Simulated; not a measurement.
# TaAl3: the cost of one run

Method: DFT PBEsol, scalar-relativistic, plane waves, PAW.

2 further runs of the same task are left out: 2 set aside as unsound or not needed. Runs told in other sessions of the task aren't counted.

## (1) The starting structure

Symmetry: I4/mmm, No. 139, tetragonal system. The conventional cell has a = 3.830 Å, b = 3.830 Å, c = 8.506 Å, α = 90.00°, β = 90.00°, γ = 90.00°. Ta (site symmetry 4/mmm) has 12 Al at 2.71 to 2.86 Å in its first shell of neighbours. Al (site symmetry 4/mmm) is surrounded by 4 Ta at 2.71 Å and 8 Al at 2.86 Å. Al (site symmetry -4m2) is surrounded by 8 Al at 2.71 to 2.86 Å and 4 Ta at 2.86 Å.

Coordinates:

```cif
data_structure
_symmetry_space_group_name_H-M 'I4/mmm'
_symmetry_Int_Tables_number 139
_cell_length_a 3.8301
_cell_length_b 3.8301
_cell_length_c 8.5061
_cell_angle_alpha 90.000
_cell_angle_beta 90.000
_cell_angle_gamma 90.000
_cell_volume 124.78
loop_
_atom_site_label
_atom_site_type_symbol
_atom_site_symmetry_multiplicity
_atom_site_Wyckoff_symbol
_atom_site_fract_x
_atom_site_fract_y
_atom_site_fract_z
_atom_site_occupancy
Ta1 Ta 2 b 0.50000 0.50000 0.00000 1
Al1 Al 2 a 0.00000 0.00000 0.00000 1
Al2 Al 4 d 0.00000 0.50000 0.25000 1
```

It is the result of an earlier relaxation at this level (volume 15.60 Å³/atom; gap on the mesh: none (metal)).

## (2) Relaxing at 5 GPa

At a set pressure the run lowers the enthalpy E + PV, so the energy alone may rise along the way.

Contents of input.yaml:

```yaml
crystal:
  lattice:
    - [-1.9150312308, 1.9150312308, 4.2530563967]
    - [1.9150312308, -1.9150312308, 4.2530563967]
    - [1.9150312308, 1.9150312308, -4.2530563967]
  atoms:
    - { symbol: Ta, position: [0.5, 0.5, 0.0] }
    - { symbol: Al, position: [0.0, 0.0, 0.0] }
    - { symbol: Al, position: [0.75, 0.25, 0.5] }
    - { symbol: Al, position: [0.25, 0.75, 0.5] }
basis:
  ecutwfc: 420
kpoints:
  mp_grid: { grid: [16, 16, 16] }
hamiltonian:
  xc: pbesol
scf:
  occupations: { method: fermi_dirac, width: 0.15 }
output:
  forces: true
  stress: true
  eigenvalues: true
relax:
  adjacent_minimum: "off"
  f_tol: 0.001
  max_steps: 60
  cell: { stress_tol: 0.02, p_target: 5.0 }
```

Command:

```
> dft run input.yaml --threads 1 --pin off --max-ram 3072MiB --backend cpu --events-out ev --progress --plain --runs-dir out
```

What time and memory should one allow on 1 thread of AMD EPYC 9R45 (Zen 5), shared host?

About 37 s, with a peak of 0.63 GiB.
